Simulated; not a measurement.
# Nb2Co3Ge: a trial structure relaxed, part 3 of 3

Where does Nb2Co3Ge go from the start given, structure listed in a database for this formula (P6_3/mmc, No. 194)?

DFT PBEsol, scalar-relativistic, plane waves, PAW.

### 4 The relaxation

Input file input.yaml:

```yaml
crystal:
  lattice:
    - [4.8429879932, 0.0, 0.0]
    - [-2.4214939966, 4.1941506324, 0.0]
    - [0.0, 0.0, 7.5432772315]
  atoms:
    - { symbol: Nb, position: [0.6666666667, 0.3333333333, 0.9390287778] }
    - { symbol: Nb, position: [0.3333333333, 0.6666666667, 0.0609712222] }
    - { symbol: Nb, position: [0.3333333333, 0.6666666667, 0.4390287778] }
    - { symbol: Nb, position: [0.6666666667, 0.3333333333, 0.5609712222] }
    - { symbol: Co, position: [0.1721129058, 0.3442258116, 0.75] }
    - { symbol: Co, position: [0.6557741884, 0.8278870942, 0.75] }
    - { symbol: Co, position: [0.1721129058, 0.8278870942, 0.75] }
    - { symbol: Co, position: [0.8278870942, 0.6557741884, 0.25] }
    - { symbol: Co, position: [0.3442258116, 0.1721129058, 0.25] }
    - { symbol: Co, position: [0.8278870942, 0.1721129058, 0.25] }
    - { symbol: Ge, position: [0.0, 0.0, 0.0] }
    - { symbol: Ge, position: [0.0, 0.0, 0.5] }
basis:
  ecutwfc: 420
kpoints:
  mp_grid: { grid: [12, 12, 6] }
hamiltonian:
  xc: pbesol
scf:
  occupations: { method: gaussian, width: 0.1 }
output:
  forces: true
  stress: true
  eigenvalues: true
  write_density: true
  write_potential: true
  elf: true
  volumetric_format: npy
relax:
  adjacent_minimum: "off"
  f_tol: 0.01
  max_steps: 80
  cell: { stress_tol: 0.05 }
```

Launch:

```
$ dft run input.yaml --threads 1 --pin off --max-ram 2560MiB --backend cpu --events-out ev --progress --plain --runs-dir out
```

What it wrote:

```text
Warning: RAYON_NUM_THREADS=1 ignored (pool sized by the plan → 1); use --threads N
Engine: dft, x86_64-unknown-linux-gnu
Pseudopotentials: kind: paw
Pseudopotential: Nb, paw, valence charge 13, recommended cutoff 420 eV (normal), Nb.paw
Pseudopotential: Co, paw, valence charge 17, recommended cutoff 420 eV (normal), Co.paw
Pseudopotential: Ge, paw, valence charge 14, recommended cutoff 420 eV (normal), Ge.paw
Functional definition: PBEsol
  exchange = pbesol_x
  correlation = pbesol_c
Crystal: 12 atoms, lattice volume = 153.221 Å³
Basis set: ecut = 420 eV, 2947 PW (Γ), exchange–correlation on 72×72×108 points (8 copies of the dense FFT grid, shifted against one another)
Bands: 110, of which v1, the nominal top of the filled ones, is band 91 counted from 1 (90 counted from 0)
Symmetry: 24 space group operations
Space group: P63/mmc (ITA 194), of the structure as read, at distance tolerance 5.4e-5 Å
k-points: 76 of 864
Non-local potential: Nb, projectors of the file, l = 0: 3, l = 1: 2, l = 2: 2, l = 3: 1
Non-local potential: Co, projectors of the file, l = 0: 3, l = 1: 2, l = 2: 3, l = 3: 1
Non-local potential: Ge, projectors of the file, l = 0: 2, l = 1: 2, l = 2: 3, l = 3: 1
PAW form: soft (Blöchl's): semilocal exchange-correlation on the pseudo side does not see the compensation charge
PAW frozen core: Nb, regenerated for the run's functional, and the local potential with it (the file was generated under x = pbe(κ = 0.804, μ = 0.2195149727645171), c = pbe(β = 0.06672455060314922))
PAW frozen core: Co, regenerated for the run's functional, and the local potential with it (the file was generated under x = pbe(κ = 0.804, μ = 0.2195149727645171), c = pbe(β = 0.06672455060314922))
PAW frozen core: Ge, regenerated for the run's functional, and the local potential with it (the file was generated under x = pbe(κ = 0.804, μ = 0.2195149727645171), c = pbe(β = 0.06672455060314922))
PAW one-centre angular grid: Nb, 590 points (default); XC on 64 Gauss nodes
PAW one-centre angular grid: Co, 590 points (default); XC on 64 Gauss nodes
PAW one-centre angular grid: Ge, 590 points (default); XC on 64 Gauss nodes
Initial density: superposition of atomic densities (neutral atoms: chi_scale 0, normalization atom), corrected by the library's trained network
Initial wavefunctions: pseudopotential atomic-orbital guess
Functional: x = pbesol(κ = 0.804, μ = 0.12345679012345678), c = pbesol(β = 0.046)
SCF iter   1: F=—  HF=-57051.471330 eV  |F-HF|=—  |Δ(HF+E_count)|=         —  Δρ=3.35e-2  dr2=1.26e0  ethr=1.77e-3  ⟨swp⟩=5.6  Hψ=27426  notcnv=0  defer=25
preconditioner: auto → Kerker (q_TF=auto, 2.808 Å⁻¹)  [metal: Δε(μ)=0.004 eV  Ē_g=13.638 eV  σ=0.100 eV  W_gap=0.03  n_scr=54 (ndim 8)  ℏωp=33.7 eV  f_vac=0.000  D(μ)=13.19/eV (n_scr^D=146)]
SCF iter   2: F=—  HF=-57051.384935 eV  |F-HF|=—  |Δ(HF+E_count)|=   8.64e-2  Δρ=1.06e-2  dr2=1.64e-1  ethr=6.92e-4  ⟨swp⟩=2.0  Hψ=10250  notcnv=0  defer=684
SCF iter   3: F=—  HF=-57051.374594 eV  |F-HF|=—  |Δ(HF+E_count)|=   1.03e-2  Δρ=2.27e-3  dr2=1.17e-2  ethr=9.02e-5  ⟨swp⟩=1.0  Hψ=7642  notcnv=0  defer=684
SCF iter   4: F=—  HF=-57051.373609 eV  |F-HF|=—  |Δ(HF+E_count)|=   9.85e-4  Δρ=4.64e-4  dr2=3.99e-4  ethr=6.42e-6  ⟨swp⟩=2.4  Hψ=10950  notcnv=0  defer=684
SCF iter   5: F=—  HF=-57051.373593 eV  |F-HF|=—  |Δ(HF+E_count)|=   1.62e-5  Δρ=2.62e-4  dr2=6.68e-5  ethr=2.19e-7  ⟨swp⟩=2.0  Hψ=11514  notcnv=0  defer=684
SCF iter   6: F=—  HF=-57051.373529 eV  |F-HF|=—  |Δ(HF+E_count)|=   6.41e-5  Δρ=9.26e-5  dr2=1.09e-5  ethr=3.67e-8  ⟨swp⟩=2.0  Hψ=11144  notcnv=0  defer=684
SCF iter   7: F=—  HF=-57051.373562 eV  |F-HF|=—  |Δ(HF+E_count)|=   3.24e-5  Δρ=5.39e-5  dr2=3.19e-6  ethr=5.98e-9  ⟨swp⟩=2.1  Hψ=11547  notcnv=0  defer=684
SCF iter   8: F=—  HF=-57051.373561 eV  |F-HF|=—  |Δ(HF+E_count)|=   3.77e-7  Δρ=9.85e-6  dr2=1.19e-7  ethr=1.75e-9  ⟨swp⟩=2.1  Hψ=10005  notcnv=0  defer=684
SCF iter   9: F=-57051.373561 eV  HF=-57051.373561 eV  |F-HF|=1.24e-8  |Δ(HF+E_count)|=   2.98e-8  Δρ=3.43e-6  dr2=1.79e-8  ethr=5.49e-11  ⟨swp⟩=11.4  Hψ=52488  notcnv=0
SCF 1 converged in 9 iterations: F = -57051.373561 eV  dr2 = 1.79e-8
relax step   1: F+E_penalty+E_count = -57051.37356116 eV  Δ(F+E_penalty+E_count) = +0.000e0 eV  max|allowed force component| = 6.830e-2 eV/Å  Δτ_max = 0.0000 Å  P = -0.024 GPa  Ω = 153.221 Å³  (9 SCF iters, dr2 threshold 1.00e-7 eV, accepted)
[... 13 lines left out ...]
relax step   2: F+E_penalty+E_count = -57051.37484522 eV  Δ(F+E_penalty+E_count) = -1.284e-3 eV  max|allowed force component| = 8.665e-3 eV/Å  Δτ_max = 0.0062 Å  P = +0.006 GPa  Ω = 153.167 Å³  energy of the carried Pulay correction = +3.458e-5 eV  (6 SCF iters, dr2 threshold 2.92e-7 eV, accepted)
[... 11 lines left out ...]
relax step   3: F+E_penalty+E_count = -57051.37494664 eV  Δ(F+E_penalty+E_count) = -1.014e-4 eV  max|allowed force component| = 4.282e-4 eV/Å  Δτ_max = 0.0009 Å  P = +0.012 GPa  Ω = 153.157 Å³  energy of the carried Pulay correction = +4.098e-5 eV  (6 SCF iters, dr2 threshold 7.69e-8 eV, accepted)
[... 10 lines left out ...]
relax step   4: F+E_penalty+E_count = -57051.37490770 eV  Δ(F+E_penalty+E_count) = +3.895e-5 eV  max|allowed force component| = 4.366e-4 eV/Å  Δτ_max = 0.0000 Å  P = +0.012 GPa  Ω = 153.157 Å³  stress off target by 1.21e-2 GPa  SCF on the basis re-selected at this cell (its energy is not comparable with the rows above)  (6 SCF iters)
basis re-selected at this cell: Δ(F+E_penalty+E_count) = +3.895e-5 eV, ΔP = -0.000 GPa vs the last step (what re-selecting the basis moved, of the pressure what is left beyond the Pulay correction that the steps carried, after the strain that the cell walked since its last selection, with what the two solves' SCF thresholds leave and, on support functions, any second-order correction that the steps lacked; it is no measure of the basis error at this ecutwfc). This SCF's stress stands 1.21e-2 GPa from its target on what of the cell is left free (relax.cell.stress_tol is 5.00e-2 GPa) and its largest allowed force component is 4.37e-4 eV/Å (relax.f_tol is 1.00e-2 eV/Å): within both
SCF converged after 6 iterations
Free energy (F): -57051.374908 eV
Harris-Foulkes:  -57051.374908 eV  (|F-HF|=0.00e0)
Internal energy: -57051.307745 eV  (E = F + TS)
E sigma→0 (E₀):  -57051.341326 eV
Entropy (-TS):   -0.067163 eV (-5.597 meV/atom)
Fermi energy:    19.409948 eV
--- Per-component energies (eV) ---
  E_band       = -1586.964068
  E_kinetic    = 4556.302324
  E_local      = -25275.322491  (includes V_loc(G=0)·N_el)
  E_nonlocal   = 4054.052220
  E_hartree    = 10647.073513
  E_xc         = -1808.486307
  E_vxc        = -2225.447222  (∫ρ·V_xc dr)
  E_paw        = -24926.473909  (= ΣΔE_a)
  E_vpaw       = -3990.697453  (= ΣTr[D̂ρ^β])
  E_aug_tail   = 0.001063  (compensation charges beyond the density's cutoff)
  E_ewald      = -24302.175380
  E_core_change = 3.721224  (= ΣΔE_core)
  E_smearing   = -0.067163  (= −TS)
  E_closure    = -0.000000  (closes the sum)
  Σ components = -57051.374908   (vs F -57051.374908, Δ=0.00e0)
--- Forces (eV/Å), atoms counted from 1 ---
  atom   1  Nb    -0.00000000    -0.00000000    -0.00033442
  atom   2  Nb     0.00000000     0.00000000     0.00033442
  atom   3  Nb     0.00000000     0.00000000    -0.00033442
  atom   4  Nb    -0.00000000    -0.00000000     0.00033442
  atom   5  Co     0.00000000    -0.00043661     0.00000000
  atom   6  Co     0.00037812     0.00021831    -0.00000000
  atom   7  Co    -0.00037812     0.00021831     0.00000000
  atom   8  Co    -0.00000000     0.00043661    -0.00000000
  atom   9  Co    -0.00037812    -0.00021831     0.00000000
  atom  10  Co     0.00037812    -0.00021831     0.00000000
  atom  11  Ge     0.00000000    -0.00000000    -0.00000000
  atom  12  Ge     0.00000000     0.00000000    -0.00000000
  max |Σ_I F_I| component: 1.04e-17 eV/Å
--- Stress (GPa, compression-positive) ---
        0.012098       0.000000      -0.000000
        0.000000       0.012098       0.000000
       -0.000000       0.000000       0.012059
  P = ⅓ Tr σ = 0.0121 GPa (0.121 kbar)
--- Band table (eV; the first three rows and the last of 76) ---
  k-point 0: bands = ["-75.2027", "-75.2027", "-75.1589", "-75.1589", "-75.1588", "-75.1588", "-38.8939", "-38.8936", "-38.7104", "-38.7104", "-38.7102", "-38.7102", "-38.5381", "-38.5381", "-38.5381", "-38.5380", "-38.5380", "-38.5339", "-38.5246", "-38.5246", "-38.4943", "-38.4943", "-38.4942", "-38.4942", "-35.4272", "-35.3665", "-35.3125", "-35.2557", "-11.7268", "-11.7268", "-11.7190", "-11.7066", "-11.6718", "-11.6718", "-11.3121", "-11.3121", "-11.2538", "-11.2538", "-11.2201", "-11.2197", "-4.8086", "-4.8086", "-4.8037", "-4.8037", "-4.8002", "-4.7871", "-4.7851", "-4.7851", "-4.7846", "-4.7846", "8.1635", "9.4553", "12.3727", "13.9842", "13.9842", "14.7032", "15.2412", "15.3834", "15.3834", "15.4442", "15.4564", "15.5962", "15.5962", "15.9805", "16.7013", "16.7102", "16.7102", "16.7835", "16.7835", "16.9749", "16.9749", "17.3054", "17.3054", "17.3476", "17.3476", "17.6572", "17.9257", "18.1079", "18.4168", "18.4168", "18.5876", "18.5876", "18.6191", "18.6191", "18.6839", "18.7841", "18.8272", "18.8272", "18.9064", "18.9064", "19.2514", "19.2514", "19.9976", "19.9986", "20.0436", "20.2135", "20.2135", "20.3235", "20.3235", "21.3649", "21.5907", "22.1781", "22.1781", "22.6164", "22.6164", "23.2377", "23.2377", "23.8589", "24.7885", "24.8311"]
[... 3 lines left out ...]
--- Relaxed structure (3 steps of the walk, 3 accepted, 1 SCFs on fresh bases) ---
  F+E_penalty+E_count = -57051.37490770 eV   max|allowed force component| = 4.366e-4 eV/Å   (the final SCF, on the basis selected at the relaxed cell)
  cell:  # Å, volume = 153.1567 Å³
    - [4.838834140968307, 0.0, 0.0]
    - [-2.4194170704841533, 4.190553290778005, 0.0]
    - [0.0, 0.0, 7.553074326472865]
  atoms:
    - { symbol: Nb, position: [0.6666666666666665, 0.33333333333333326, 0.9380925685456928] }
    - { symbol: Nb, position: [0.33333333333333326, 0.6666666666666665, 0.06190743145430723] }
    - { symbol: Nb, position: [0.33333333333333326, 0.6666666666666665, 0.4380925685456928] }
    - { symbol: Nb, position: [0.6666666666666665, 0.33333333333333326, 0.5619074314543072] }
    - { symbol: Co, position: [0.17206645331284465, 0.3441329066256893, 0.75] }
    - { symbol: Co, position: [0.6558670933743106, 0.8279335466871552, 0.75] }
    - { symbol: Co, position: [0.1720664533128447, 0.8279335466871552, 0.75] }
    - { symbol: Co, position: [0.8279335466871551, 0.6558670933743105, 0.25] }
    - { symbol: Co, position: [0.34413290662568935, 0.17206645331284465, 0.25] }
    - { symbol: Co, position: [0.8279335466871552, 0.17206645331284465, 0.25] }
    - { symbol: Ge, position: [-2.5960785360471074e-22, 1.3463718425968089e-21, -3.1028156478151555e-37] }
    - { symbol: Ge, position: [-2.596078536047158e-22, 1.3463718425968059e-21, 0.5] }
```

Run time: 6.9 min. Hardware: 1 thread of Intel Xeon Platinum 8259CL at 2.50GHz (Skylake/Cascade Lake), shared host; peak memory 1.2 GiB.

Step by step:

```csv
step,energy from step 1 (eV/cell),largest force component (eV/Å),pressure (GPa),volume (Å³)
1,0.0000,0.0683,-0.02,153.22
2,-0.0013,0.0087,0.01,153.17
3,-0.0014,0.0004,0.01,153.16
4,-0.0013,0.0004,0.01,153.16
```

Step 1 is the start. Step 4 repeats the geometry before it on a plane-wave basis chosen anew for that cell, so its energy need not be comparable with the rows above.

|  | before | after | change |
| --- | --- | --- | --- |
| a (Å) | 4.843 | 4.839 | -0.1 % |
| b (Å) | 4.843 | 4.839 | -0.1 % |
| c (Å) | 7.543 | 7.553 | +0.1 % |
| volume (Å³/atom) | 12.77 | 12.76 | 0.0 % |
| shortest distance (Å) | 2.342 | 2.341 | -0.1 % |
| space group (0.01 Å) | P6_3/mmc | P6_3/mmc | same |

The run keeps the 24 symmetry operations of the start, so it could not have lowered the symmetry.

Density in a lattice plane of the grid's cell (edges 4.84 and 7.55 Å, at 0.333 of the third edge), which holds Nb and Co.

Ten even steps from '0' (0.23 e/Å³) to '9' (39.69 e/Å³):
```
0000000000111000
0000000000111000
0000000000000000
0023100000000000
0179300000000000
0023100000000000
0000000000000000
0000000000111000
0000000000111000
0000000000010000
0000000000000000
0000000000000000
0000000000000000
0000000000000000
0000000000000000
0000000000000000
0000000000000000
0000000000000000
0000000000000000
0000000000010000
```
Columns run along the first of these edges and rows up along the second, over one cell in 16 and 20 even steps from the bottom left corner. Atoms in the plane (fractional): Nb at (0.67, 0.94), Nb at (0.67, 0.56), Co at (0.17, 0.75).

ELF in the same plane.

Ten even steps from ' ' (0.18) to '@' (0.97):
```
::--::::--::..  ==##::  ****..  
::....  ..::..  --##++==##++    
            ..  ..==****++..  ..
  ::**##--    ..      ..    ....
  ++@@@@##..  ::::        ..::..
  ::**##--    ..      ..    ....
            ..  ..==****++..  ..
::....  ..::..  --##++==##++    
::--::::--::..  ==##::  ****..  
::::....::::..  ::**######==    
::....  ..::::..  ..----::    ::
::........::::::....      ..::::
  ........        ..::::....    
    ::::..          ..::        
    ..::    ....    ....    ....
    ::::..          ..::        
  ........        ..::::....    
::........::::::....      ..::::
::....  ..::::..  ..----::    ::
::::....::::..  ::**######==    
```
Columns run along the first of these edges and rows up along the second, over one cell in 16 and 20 even steps from the bottom left corner. Atoms in the plane (fractional): Nb at (0.67, 0.94), Nb at (0.67, 0.56), Co at (0.17, 0.75).

Both are smooth fields of the valence electrons: close to the nuclei they are not physical.

Outside the cores ELF peaks at 0.49 beside Ge, off the lines to its neighbours, 1.3 Å from Ge.

### 5 Results

This closing draws on all 3 parts. Changes of volume or cell count from the first structure of part 1.

Formation energies count from the elements, computed with the same settings in runs not shown here.

```
                          quantity                                                                       value
                              cell  a = 4.839 Å, b = 4.839 Å, c = 7.553 Å, α = 90.00°, β = 90.00°, γ = 120.00°
                       space group                                                          P6_3/mmc (No. 194)
                            volume                                                               12.76 Å³/atom
                   gap on the mesh                                                                none (metal)
formation energy from the elements                                                              -0.382 eV/atom
```

What this shows: The space group stayed P6_3/mmc, and from the first guess the volume went from 13.02 to 12.76 Å³/atom. With -0.38 eV/atom it lies under the elements, which doesn't yet make it stable against other compounds of them. A spin-polarised run here lost its starting moments, which speaks against magnetism, though one start doesn't rule it out.
